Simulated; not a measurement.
**The series with 11 electrons, Sm⁵¹⁺ to Bh⁹⁶⁺**

An exercise on one series of results from a longer session: the logs are not shown, and one member is left open.

Method: scalar-relativistic Kohn-Sham, BLYP, spin-polarised, spherical densities, finite nucleus; open shells are filled with parallel spins first. Code: a radial shooting solver on a logarithmic mesh, Libxc functionals.

## The system

| Item | Value |
| --- | --- |
| electrons | 11 |
| ions | Sm⁵¹⁺, Ho⁵⁶⁺, Hf⁶¹⁺, Ir⁶⁶⁺, Pb⁷¹⁺, Fr⁷⁶⁺, U⁸¹⁺, Bk⁸⁶⁺, No⁹¹⁺, Bh⁹⁶⁺ |
| configuration | NIST ground configuration of each |

Set-up of the first run:

The run's settings:

```text
Z 62
configuration [Ne] 3s1 3p0 4s0 3d0
relativity scalar-relativistic
functional b88,lyp
spin polarised
nucleus finite rms 5.0819 fm
c 137.035999084
```

Among the steps run: Sm⁵¹⁺, [Ne] 3s1; Ho⁵⁶⁺, [Ne] 3s1; Hf⁶¹⁺, [Ne] 3s1; Ir⁶⁶⁺, [Ne] 3s1; Pb⁷¹⁺, [Ne] 3s1; Fr⁷⁶⁺, [Ne] 3s1; U⁸¹⁺, [Ne] 3s1; Bk⁸⁶⁺, [Ne] 3s1; No⁹¹⁺, [Ne] 3s1; Bh⁹⁶⁺, [Ne] 3s1.

One of the session's tables, all rows but one given; the rest of the session is left out.

| ion | E (hartree) | ε(3p up, empty) (eV) | ε(3p down, empty) (eV) | ε(3d up, empty) (eV) | ε(3d down, empty) (eV) |
| --- | --- | --- | --- | --- | --- |
| Sm⁵¹⁺ | -7675.4053 | -4390.0 | -4370.2 | -4161.5 | -4145.7 |
| Ho⁵⁶⁺ | -9092.7936 | -5278.0 | -5256.1 | -5003.4 | -4986.0 |
| Hf⁶¹⁺ | -10653.7786 | -6254.2 | -6230.3 | -5924.6 | -5905.4 |
| Ir⁶⁶⁺ | -12367.3998 | -7321.2 | -7295.2 | -6925.9 | -6904.8 |
| Pb⁷¹⁺ | -14244.2893 | -8481.5 | -8453.3 | -8008.0 | -7985.0 |
| Fr⁷⁶⁺ | -16297.1306 | -9738.0 | -9707.7 | -9171.8 | -9146.7 |
| U⁸¹⁺ | ? | ? | ? | ? | ? |
| Bk⁸⁶⁺ | -20998.5204 | -12552.7 | -12518.2 | -11747.9 | -11718.6 |
| No⁹¹⁺ | -23690.1246 | -14118.3 | -14081.7 | -13162.4 | -13130.8 |
| Bh⁹⁶⁺ | -26647.5890 | -15794.9 | -15756.4 | -14662.5 | -14628.6 |

Q: Estimate the row for U⁸¹⁺ from the others.

The run gave: E (hartree): -18541.7174; ε(3p up, empty) (eV): -11093.9; ε(3p down, empty) (eV): -11061.4; ε(3d up, empty) (eV): -10418.1; ε(3d down, empty) (eV): -10390.9. In the column «E (hartree)» it lies between Bk⁸⁶⁺ (-20998.5204) and Fr⁷⁶⁺ (-16297.1306).

Timing: 10 timed runs behind this took 0.11 to 0.12 s of wall time each (median 0.12 s), on one thread (processor not recorded).
